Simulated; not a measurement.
# InSe: a Se vacancy

Aim: put a Se vacancy into a supercell of InSe, relax it, and see where its spin, its levels and any extra charge sit.

The COD entry's cell or inner coordinates are ideal or old and differ from later refinements, so a difference from it is no clean test against experiment.

Method: DFT PBE, scalar-relativistic, plane waves, PAW.

## Step 1: Starting point

The structure is trigonal, space group R3m (No. 160). The conventional cell has a = 4.000 Å, b = 4.000 Å, c = 25.320 Å, α = 90.00°, β = 90.00°, γ = 120.00°. Around In (site symmetry 3m) lie 3 Se at 2.64 Å and 1 In at 2.82 Å. Around In (site symmetry 3m) lie 3 Se at 2.63 Å and 1 In at 2.82 Å. Se (site symmetry 3m) is surrounded by 3 In at 2.64 Å. Around Se (site symmetry 3m) lie 3 In at 2.63 Å.

Coordinates:

```
In Se
1.0
    -4.00000   -6.92820    0.00000
    12.00000   -6.92820    0.00000
     0.00000    2.30940   16.88000
In Se
32 32
Direct
  0.00000 0.00000 0.00000
  0.50000 0.00000 0.00000
  0.25000 0.25000 0.00000
  0.37500 0.12500 0.50000
  0.75000 0.25000 0.00000
  0.87500 0.12500 0.50000
  0.50000 0.50000 0.00000
  0.62500 0.37500 0.50000
  0.00000 0.50000 0.00000
  0.12500 0.37500 0.50000
  0.75000 0.75000 0.00000
  0.87500 0.62500 0.50000
  0.25000 0.75000 0.00000
  0.37500 0.62500 0.50000
  0.12500 0.87500 0.50000
  0.62500 0.87500 0.50000
  0.04177 0.01392 0.16710
  0.54178 0.01392 0.16710
  0.29178 0.26393 0.16710
  0.41678 0.13892 0.66710
  0.79178 0.26393 0.16710
  0.91678 0.13892 0.66710
  0.54178 0.51392 0.16710
  0.66678 0.38893 0.66710
  0.04177 0.51392 0.16710
  0.16677 0.38893 0.66710
  0.79178 0.76392 0.16710
  0.91678 0.63892 0.66710
  0.29177 0.76392 0.16710
  0.41677 0.63892 0.66710
  0.16677 0.88892 0.66710
  0.66677 0.88892 0.66710
  0.23119 0.07706 0.92475
  0.73119 0.07706 0.92475
  0.48119 0.32706 0.92475
  0.60619 0.20206 0.42475
  0.98119 0.32706 0.92475
  0.10619 0.20206 0.42475
  0.73119 0.57706 0.92475
  0.85619 0.45206 0.42475
  0.23119 0.57706 0.92475
  0.35619 0.45206 0.42475
  0.98119 0.82706 0.92475
  0.10619 0.70206 0.42475
  0.48119 0.82706 0.92475
  0.60619 0.70206 0.42475
  0.35619 0.95206 0.42475
  0.85619 0.95206 0.42475
  0.31054 0.10351 0.24215
  0.81054 0.10351 0.24215
  0.56054 0.35351 0.24215
  0.68554 0.22851 0.74215
  0.06054 0.35351 0.24215
  0.18554 0.22851 0.74215
  0.81054 0.60351 0.24215
  0.93554 0.47851 0.74215
  0.31054 0.60351 0.24215
  0.43554 0.47851 0.74215
  0.06054 0.85351 0.24215
  0.18554 0.72851 0.74215
  0.56054 0.85351 0.24215
  0.68554 0.72851 0.74215
  0.43554 0.97851 0.74215
  0.93554 0.97851 0.74215
```

The runs take a perfect supercell of 64 atoms; the defect goes to fractional position (0.231, 0.077, 0.925).

## Step 2: The perfect supercell

File input.yaml:

```yaml
crystal:
  lattice:
    - [-4.0, -6.928203, 0.0]
    - [12.0, -6.928203, 0.0]
    - [0.0, 2.309401, 16.88]
  atoms:
    - { symbol: In, position: [0.0, 0.0, 0.0] }
    - { symbol: In, position: [0.5, 0.0, 0.0] }
    - { symbol: In, position: [0.25, 0.25, 0.0] }
    - { symbol: In, position: [0.375, 0.125, 0.5] }
    - { symbol: In, position: [0.75, 0.25, 0.0] }
    - { symbol: In, position: [0.875, 0.125, 0.5] }
    - { symbol: In, position: [0.5, 0.5, 0.0] }
    - { symbol: In, position: [0.625, 0.375, 0.5] }
    - { symbol: In, position: [0.0, 0.5, 0.0] }
    - { symbol: In, position: [0.125, 0.375, 0.5] }
    - { symbol: In, position: [0.75, 0.75, 0.0] }
    - { symbol: In, position: [0.875, 0.625, 0.5] }
    - { symbol: In, position: [0.25, 0.75, 0.0] }
    - { symbol: In, position: [0.375, 0.625, 0.5] }
    - { symbol: In, position: [0.125, 0.875, 0.5] }
    - { symbol: In, position: [0.625, 0.875, 0.5] }
    - { symbol: In, position: [0.041775, 0.013925, 0.1671] }
    - { symbol: In, position: [0.541775, 0.013925, 0.1671] }
    - { symbol: In, position: [0.291775, 0.263925, 0.1671] }
    - { symbol: In, position: [0.416775, 0.138925, 0.6671] }
    - { symbol: In, position: [0.791775, 0.263925, 0.1671] }
    - { symbol: In, position: [0.916775, 0.138925, 0.6671] }
    - { symbol: In, position: [0.541775, 0.513925, 0.1671] }
    - { symbol: In, position: [0.666775, 0.388925, 0.6671] }
    - { symbol: In, position: [0.041775, 0.513925, 0.1671] }
    - { symbol: In, position: [0.166775, 0.388925, 0.6671] }
    - { symbol: In, position: [0.791775, 0.763925, 0.1671] }
    - { symbol: In, position: [0.916775, 0.638925, 0.6671] }
    - { symbol: In, position: [0.291775, 0.763925, 0.1671] }
    - { symbol: In, position: [0.416775, 0.638925, 0.6671] }
    - { symbol: In, position: [0.166775, 0.888925, 0.6671] }
    - { symbol: In, position: [0.666775, 0.888925, 0.6671] }
    - { symbol: Se, position: [0.231187, 0.077062, 0.924748] }
    - { symbol: Se, position: [0.731187, 0.077062, 0.924748] }
    - { symbol: Se, position: [0.481188, 0.327063, 0.924752] }
    - { symbol: Se, position: [0.606187, 0.202062, 0.424748] }
    - { symbol: Se, position: [0.981188, 0.327063, 0.924752] }
    - { symbol: Se, position: [0.106187, 0.202062, 0.424748] }
    - { symbol: Se, position: [0.731187, 0.577062, 0.924748] }
    - { symbol: Se, position: [0.856188, 0.452063, 0.424752] }
    - { symbol: Se, position: [0.231187, 0.577062, 0.924748] }
    - { symbol: Se, position: [0.356188, 0.452063, 0.424752] }
    - { symbol: Se, position: [0.981187, 0.827062, 0.924748] }
    - { symbol: Se, position: [0.106187, 0.702062, 0.424748] }
    - { symbol: Se, position: [0.481187, 0.827062, 0.924748] }
    - { symbol: Se, position: [0.606187, 0.702062, 0.424748] }
    - { symbol: Se, position: [0.356187, 0.952062, 0.424748] }
    - { symbol: Se, position: [0.856187, 0.952062, 0.424748] }
    - { symbol: Se, position: [0.310537, 0.103512, 0.242148] }
    - { symbol: Se, position: [0.810538, 0.103513, 0.242152] }
    - { symbol: Se, position: [0.560537, 0.353512, 0.242148] }
    - { symbol: Se, position: [0.685537, 0.228512, 0.742148] }
    - { symbol: Se, position: [0.060537, 0.353512, 0.242148] }
    - { symbol: Se, position: [0.185537, 0.228512, 0.742148] }
    - { symbol: Se, position: [0.810537, 0.603512, 0.242148] }
    - { symbol: Se, position: [0.935537, 0.478512, 0.742148] }
    - { symbol: Se, position: [0.310537, 0.603512, 0.242148] }
    - { symbol: Se, position: [0.435537, 0.478512, 0.742148] }
    - { symbol: Se, position: [0.060537, 0.853512, 0.242148] }
    - { symbol: Se, position: [0.185537, 0.728512, 0.742148] }
    - { symbol: Se, position: [0.560537, 0.853512, 0.242148] }
    - { symbol: Se, position: [0.685537, 0.728512, 0.742148] }
    - { symbol: Se, position: [0.435537, 0.978512, 0.742148] }
    - { symbol: Se, position: [0.935537, 0.978512, 0.742148] }
basis:
  ecutwfc: 420
  fft_grid_basis: typed
kpoints:
  mp_grid: { grid: [2, 1, 1] }
hamiltonian:
  xc: pbe
  pseudopotentials: { kind: paw }
scf:
  occupations: { method: gaussian, width: 0.05 }
output:
  forces: true
  stress: false
  eigenvalues: true
  bader: false
  write_density: true
  volumetric_format: npy
```

Started as:

```bash
$ dft run input.yaml --threads 8 --pin off --max-ram 16384MiB --backend cpu --events-out ev --progress --plain --runs-dir out
```

The log of the run (excerpt; [...] marks lines left out):

```text
Warning: the atoms were moved onto the symmetric positions of the space group found under crystal.symmetry.tolerance 1.0e-5 (fractional; no operation is sought that the atoms, as they stand in a round, miss by more than twice it, and no atom is moved by as much as it), and the run uses [...]
Warning: RAYON_NUM_THREADS=8 ignored (pool sized by the plan → 8); use --threads N
[...]
Pseudopotentials: kind: paw
Pseudopotential: In, paw, valence charge 13, recommended cutoff 420 eV (normal), In.paw
Pseudopotential: Se, paw, valence charge 16, recommended cutoff 420 eV (normal), Se.paw
Functional definition: PBE
[...]
Crystal: 64 atoms, lattice volume = 1871.169 Å³
Basis set: ecut = 420 eV, 36627 PW (Γ), exchange–correlation on 108×192×240 points (8 copies of the dense FFT grid, shifted against one another)
Bands: 557, of which v1, the nominal top of the filled ones, is band 464 counted from 1 (463 counted from 0)
Symmetry: 16 space group operations
Space group: R3m (ITA 160), of the structure as read, at distance tolerance 1.2e-4 Å
k-points: 2
[...]
SCF iter   1: F=—  HF=-354173.225578 eV  |F-HF|=—  |Δ(HF+E_count)|=         —  Δρ=1.36e-3  dr2=1.13e-1  ethr=1.77e-3  ⟨swp⟩=5.5  Hψ=4204  notcnv=0  defer=45
[...]
SCF iter   8: F=-354173.210248 eV  HF=-354173.210248 eV  |F-HF|=9.90e-10  |Δ(HF+E_count)|=   1.37e-7  Δρ=7.27e-7  dr2=1.58e-8  ethr=1.08e-11  ⟨swp⟩=9.5  Hψ=4303  notcnv=0
[...]
SCF converged after 8 iterations
Free energy (F): -354173.210248 eV
[...]
E sigma→0 (E₀):  -354173.210248 eV
Fermi energy:    7.505868 eV
[...]
--- Forces (eV/Å), atoms counted from 1 ---
  atom   1  In    -0.00792749     0.00136452     0.35933514
  atom   2  In    -0.00792749     0.00136452     0.35933514
  atom   3  In    -0.00792749     0.00136452     0.35933514
  atom   4  In    -0.00792749     0.00136452     0.35933514
  atom   5  In    -0.00792749     0.00136452     0.35933514
  atom   6  In    -0.00792749     0.00136452     0.35933514
  atom   7  In    -0.00792749     0.00136452     0.35933514
  atom   8  In    -0.00792749     0.00136452     0.35933514
[...]
--- Band table (eV) ---
[...]
```

It took 40 s on 8 threads of Arm Neoverse V1, shared host; peak memory 8.5 GiB.

## Step 3: Relaxing the defect cell

Atoms within 3.2 Å of the site are nudged at random by about 0.03 Å and given small starting moments, so that symmetry and spin can break.

input.yaml, as its differences from that of step 2:

```diff
@@ -6,5 +6,5 @@
   atoms:
-    - { symbol: In, position: [0.0, 0.0, 0.0] }
-    - { symbol: In, position: [0.5, 0.0, 0.0] }
-    - { symbol: In, position: [0.25, 0.25, 0.0] }
+    - { symbol: In, position: [-0.000437123, -0.0013107863, 0.0006297402], spin: 0.5 }
+    - { symbol: In, position: [0.4985059606, 0.0012504775, -0.0025513623], spin: 0.5 }
+    - { symbol: In, position: [0.2515398981, 0.2485414464, 0.0005156544], spin: 0.5 }
     - { symbol: In, position: [0.375, 0.125, 0.5] }
@@ -38,3 +38,2 @@
     - { symbol: In, position: [0.666775, 0.888925, 0.6671] }
-    - { symbol: Se, position: [0.231187, 0.077062, 0.924748] }
     - { symbol: Se, position: [0.731187, 0.077062, 0.924748] }
@@ -59,3 +58,3 @@
     - { symbol: Se, position: [0.060537, 0.353512, 0.242148] }
-    - { symbol: Se, position: [0.185537, 0.228512, 0.742148] }
+    - { symbol: Se, position: [0.185537, 0.228512, 0.742148], spin: 0.5 }
     - { symbol: Se, position: [0.810537, 0.603512, 0.242148] }
@@ -68,4 +67,6 @@
     - { symbol: Se, position: [0.685537, 0.728512, 0.742148] }
-    - { symbol: Se, position: [0.435537, 0.978512, 0.742148] }
-    - { symbol: Se, position: [0.935537, 0.978512, 0.742148] }
+    - { symbol: Se, position: [0.435537, 0.978512, 0.742148], spin: 0.5 }
+    - { symbol: Se, position: [0.935537, 0.978512, 0.742148], spin: 0.5 }
+magnetization:
+  spin_polarized: true
 basis:
@@ -83,5 +84,10 @@
   stress: false
-  eigenvalues: true
+  eigenvalues: false
   bader: false
-  write_density: true
+  write_density: false
   volumetric_format: npy
+  populations: true
+relax:
+  adjacent_minimum: "off"
+  max_steps: 30
+  f_tol: 0.05
```

Started as:

```bash
$ dft run input.yaml --threads 8 --pin off --max-ram 16384MiB --backend cpu --events-out ev --progress --plain --runs-dir out
```

The log of the run (excerpt; [...] marks lines left out):

```text
settings of this run that can trade accuracy for cost: output.eigenvalues: false. Do not mix this run's numbers with those of runs without the same settings; the input reference describes each key
Warning: RAYON_NUM_THREADS=8 ignored (pool sized by the plan → 8); use --threads N
[...]
[... 4 set-up lines as earlier in the session ...]
[...]
Crystal: 63 atoms, lattice volume = 1871.169 Å³
Basis set: ecut = 420 eV, 36627 PW (Γ), exchange–correlation on 108×192×240 points (8 copies of the dense FFT grid, shifted against one another)
Bands: 549, of which v1, the nominal top of the filled ones, is band 456 counted from 1 (455 counted from 0)
Symmetry: 1 space group operations
Space group: P1 (ITA 1), of the structure as read, at distance tolerance 1.2e-4 Å
Magnetic group: BNS 1.1 (UNI 1), of the structure as read, at distance tolerance 1.2e-4 Å
k-points: 2
[...]
WARN: the starting moments were not kept: the SCF closed with an absolute magnetisation of 1.4e-3 μB, where they sum to 3 μB in size (6 sites). That is at most 0.1 of that sum. Measured as dr2_m measures the in/out step, that magnetisation stands 1.8e-8 eV from none, at or under the [...]
    35     Se     16.1848     0.0000
    36     Se     16.1796    -0.0000
    37     Se     16.1979    -0.0000
    38     Se     16.1807     0.0000
    39     Se     16.1796     0.0000
    40     Se     16.1816     0.0000
    41     Se     16.1805    -0.0000
    42     Se     16.1818     0.0000
    43     Se     16.1814     0.0000
    44     Se     16.1820     0.0000
    45     Se     16.1801    -0.0000
    46     Se     16.1826    -0.0000
    47     Se     16.1903    -0.0000
    48     Se     16.1680    -0.0000
    49     Se     16.1797     0.0000
    50     Se     16.1711    -0.0000
    51     Se     16.1796     0.0000
    52     Se     16.1837     0.0000
    53     Se     16.1831     0.0000
    54     Se     16.1770    -0.0000
    55     Se     16.1800     0.0000
    56     Se     16.1763    -0.0000
    57     Se     16.1747     0.0000
    58     Se     16.1772    -0.0000
    59     Se     16.1758    -0.0000
    60     Se     16.1793    -0.0000
    61     Se     16.1840     0.0000
    62     Se     16.1853     0.0000
  spilling = 0.001810 (of n_electrons = 912.000000)
settings of this run that can trade accuracy for cost: output.eigenvalues: false. Do not mix this run's numbers with those of runs without the same settings; the input reference describes each key
```

Wall time 7.8 min (8 threads of Arm Neoverse V1, shared host); peak memory 12 GiB.

| step | energy from step 1 (eV) | largest force component (eV/Å) |
| --- | --- | --- |
| 1 | 0.000 | 0.836 |
| 2 | -0.402 | 0.459 |
| 3 | -0.671 | 0.188 |
| 4 | -0.697 | 0.114 |
| 5 | -0.709 | 0.030 |
| 6 | -0.712 | 0.027 |

## Step 4: The neutral defect

File input.yaml:

```yaml
crystal:
  lattice:
    - [-4.0, -6.928203, 0.0]
    - [12.0, -6.928203, 0.0]
    - [0.0, 2.309401, 16.88]
  atoms:
    - { symbol: In, position: [0.0323933405, 0.0139783227, -0.0014159332], spin: 0.2 }
    - { symbol: In, position: [0.461902561, 0.0155365848, -0.0026148755], spin: 0.2 }
    - { symbol: In, position: [0.2505841046, 0.2190148639, -0.002091585], spin: 0.2 }
    - { symbol: In, position: [0.3752114205, 0.1251332765, 0.5006767405] }
    - { symbol: In, position: [0.7502159778, 0.2495762343, -0.0003410714] }
    - { symbol: In, position: [0.8754055098, 0.125013978, 0.5016412194] }
    - { symbol: In, position: [0.4954824197, 0.4946878898, -0.002298998] }
    - { symbol: In, position: [0.626046944, 0.3749320275, 0.501280733] }
    - { symbol: In, position: [0.0034777471, 0.4946428889, -0.0023808357] }
    - { symbol: In, position: [0.1251042336, 0.3746336568, 0.501940438] }
    - { symbol: In, position: [0.7481572876, 0.7567519608, -0.0037684255] }
    - { symbol: In, position: [0.8754705735, 0.6249832936, 0.5020041195] }
    - { symbol: In, position: [0.2496844815, 0.7490666651, -0.0017233226] }
    - { symbol: In, position: [0.3756905174, 0.6252811803, 0.5021779013] }
    - { symbol: In, position: [0.1252677043, 0.8751973802, 0.5024692] }
    - { symbol: In, position: [0.6260127166, 0.875520448, 0.5037873372] }
    - { symbol: In, position: [0.0528338195, 0.0173917496, 0.1667650345] }
    - { symbol: In, position: [0.5312878477, 0.0169009641, 0.1653642268] }
    - { symbol: In, position: [0.291975059, 0.2594882034, 0.1653538462] }
    - { symbol: In, position: [0.416846664, 0.1395371766, 0.6663779468] }
    - { symbol: In, position: [0.7915295223, 0.2660778443, 0.1647130673] }
    - { symbol: In, position: [0.9166811977, 0.1393820244, 0.6671860823] }
    - { symbol: In, position: [0.5395088709, 0.5125871217, 0.1634920117] }
    - { symbol: In, position: [0.6670142269, 0.388499707, 0.6668913043] }
    - { symbol: In, position: [0.0426610135, 0.5126302654, 0.1634451821] }
    - { symbol: In, position: [0.1669752866, 0.3883120106, 0.6679145085] }
    - { symbol: In, position: [0.7902490747, 0.7647536737, 0.1619498132] }
    - { symbol: In, position: [0.9166182622, 0.6386593427, 0.6678421005] }
    - { symbol: In, position: [0.2914817023, 0.76202974, 0.163605316] }
    - { symbol: In, position: [0.4171855529, 0.6387740518, 0.6679488019] }
    - { symbol: In, position: [0.1668463707, 0.8897218766, 0.6681904685] }
    - { symbol: In, position: [0.6673760762, 0.8902591183, 0.6701603686] }
    - { symbol: Se, position: [0.7317487244, 0.0739403297, 0.9292280051] }
    - { symbol: Se, position: [0.4710517173, 0.3171711185, 0.9236874283] }
    - { symbol: Se, position: [0.6067267811, 0.2019323528, 0.4236523752] }
    - { symbol: Se, position: [0.9917172092, 0.3167993279, 0.9239007076] }
    - { symbol: Se, position: [0.1050243744, 0.2019716803, 0.423711137] }
    - { symbol: Se, position: [0.7308097407, 0.5765031871, 0.9239574044] }
    - { symbol: Se, position: [0.8565921581, 0.4522633883, 0.4240289122] }
    - { symbol: Se, position: [0.2300199378, 0.5758667404, 0.9200266798] }
    - { symbol: Se, position: [0.3558730877, 0.4522362895, 0.4248032321] }
    - { symbol: Se, position: [0.9882985397, 0.8371031924, 0.923994258] }
    - { symbol: Se, position: [0.1061247032, 0.7023918036, 0.4247841848] }
    - { symbol: Se, position: [0.4726302284, 0.8375271557, 0.9236983072] }
    - { symbol: Se, position: [0.6064252433, 0.7029414808, 0.425282725] }
    - { symbol: Se, position: [0.3566635897, 0.951145728, 0.4250443725] }
    - { symbol: Se, position: [0.8554677335, 0.9516256178, 0.4249312509] }
    - { symbol: Se, position: [0.3137771542, 0.1056505617, 0.2518219284] }
    - { symbol: Se, position: [0.8095420536, 0.1026787875, 0.2380993841] }
    - { symbol: Se, position: [0.5594149779, 0.3537013334, 0.2421479057] }
    - { symbol: Se, position: [0.6858043294, 0.2287397472, 0.7445753121] }
    - { symbol: Se, position: [0.0624546398, 0.3535958561, 0.2419587637] }
    - { symbol: Se, position: [0.1867171446, 0.2275661746, 0.7451533477], spin: 0.2 }
    - { symbol: Se, position: [0.8098502587, 0.6040659529, 0.2387753613] }
    - { symbol: Se, position: [0.9357732004, 0.478167286, 0.7449156524] }
    - { symbol: Se, position: [0.310657895, 0.6031430682, 0.2418877959] }
    - { symbol: Se, position: [0.436840381, 0.4781041155, 0.7447870372] }
    - { symbol: Se, position: [0.0604914081, 0.8537667899, 0.2394747916] }
    - { symbol: Se, position: [0.1860045967, 0.7289712926, 0.7448219668] }
    - { symbol: Se, position: [0.5595769613, 0.8540464655, 0.2396390919] }
    - { symbol: Se, position: [0.6863886145, 0.728868938, 0.7458809717] }
    - { symbol: Se, position: [0.4343415971, 0.9811981522, 0.7461174937], spin: 0.2 }
    - { symbol: Se, position: [0.938423668, 0.9807687022, 0.7464715271], spin: 0.2 }
magnetization:
  spin_polarized: true
basis:
  ecutwfc: 420
  fft_grid_basis: typed
kpoints:
  mp_grid: { grid: [2, 1, 1] }
hamiltonian:
  xc: pbe
  pseudopotentials: { kind: paw }
scf:
  occupations: { method: gaussian, width: 0.05 }
output:
  forces: true
  stress: false
  eigenvalues: true
  bader: true
  write_density: true
  volumetric_format: npy
  populations: true
```

Started as:

```bash
$ dft run input.yaml --threads 8 --pin off --max-ram 16384MiB --backend cpu --events-out ev --progress --plain --runs-dir out
```

The log of the run (excerpt; [...] marks lines left out):

```text
Warning: RAYON_NUM_THREADS=8 ignored (pool sized by the plan → 8); use --threads N
[...]
[... 4 set-up lines as earlier in the session ...]
[...]
Crystal: 63 atoms, lattice volume = 1871.169 Å³
Basis set: ecut = 420 eV, 36627 PW (Γ), exchange–correlation on 108×192×240 points (8 copies of the dense FFT grid, shifted against one another)
Bands: 548, of which v1, the nominal top of the filled ones, is band 456 counted from 1 (455 counted from 0)
[... 2 set-up lines as earlier in the session ...]
Magnetic group: BNS 1.1 (UNI 1), of the structure as read, at distance tolerance 1.2e-4 Å
k-points: 2
[...]
Starting moments: Σ|m| = 1.2 μB on 6 of 63 sites
[...]
WARN: the starting moments were not kept: the SCF closed with an absolute magnetisation of 3.3e-5 μB, where they sum to 1.2 μB in size (6 sites). That is at most 0.1 of that sum. Measured as dr2_m measures the in/out step, that magnetisation stands 8.8e-12 eV from none, at or under the [...]
    37     Se     -0.7002     0.0015     0.0000
    38     Se     -0.6885     0.0018     0.0000
    39     Se     -0.6872     0.0017     0.0000
    40     Se     -0.6905     0.0018     0.0000
    41     Se     -0.6890     0.0016     0.0000
    42     Se     -0.6897     0.0018     0.0000
    43     Se     -0.6884     0.0016     0.0000
    44     Se     -0.6903     0.0018     0.0000
    45     Se     -0.6879     0.0018     0.0000
    46     Se     -0.6908     0.0018     0.0000
    47     Se     -0.6933     0.0017     0.0000
    48     Se     -0.6861     0.0018     0.0000
    49     Se     -0.6927     0.0017     0.0000
    50     Se     -0.6879     0.0018     0.0000
    51     Se     -0.6927     0.0017     0.0000
    52     Se     -0.7024     0.0018     0.0000
    53     Se     -0.6960     0.0018     0.0000
    54     Se     -0.6929     0.0018     0.0000
    55     Se     -0.6918     0.0018     0.0000
    56     Se     -0.6922     0.0018     0.0000
    57     Se     -0.6886     0.0018     0.0000
    58     Se     -0.6936     0.0018     0.0000
    59     Se     -0.6896     0.0018     0.0000
    60     Se     -0.6962     0.0018     0.0000
    61     Se     -0.7042     0.0017     0.0000
    62     Se     -0.7051     0.0017     0.0000
  estimated error of the sums over rays = 4.2e-4 e
```

Wall time 3.7 min (8 threads of Arm Neoverse V1, shared host); peak memory 12 GiB.

Density of the defect cell less that of the perfect one in a lattice plane of the grid's cell (edges 8.00 and 13.86 Å, at 0.924 of the third edge), which holds Se.

Ten even steps from '0' (-16.10 e/Å³) to '9' (13.60 e/Å³):
```
55555555555555
55555555555555
95555577555555
35555542555554
55555555555555
55555555555555
55555555555555
55555555555555
55555555555555
55555555555555
55555555555555
55555555555555
35555542555554
95555577555555
55555555555555
55555555555555
55555555555555
55403555554555
55514555556555
55555555555555
```
Columns run along the first of these edges and rows up along the second, over one cell in 14 and 20 even steps from the bottom left corner. Atoms in the plane (fractional): Se at (0.73, 0.07), Se at (0.47, 0.32), Se at (0.99, 0.32), Se at (0.73, 0.58), Se at (0.23, 0.58), Se at (0.99, 0.84), Se at (0.47, 0.84).

(Continued in part 2 of 2.)
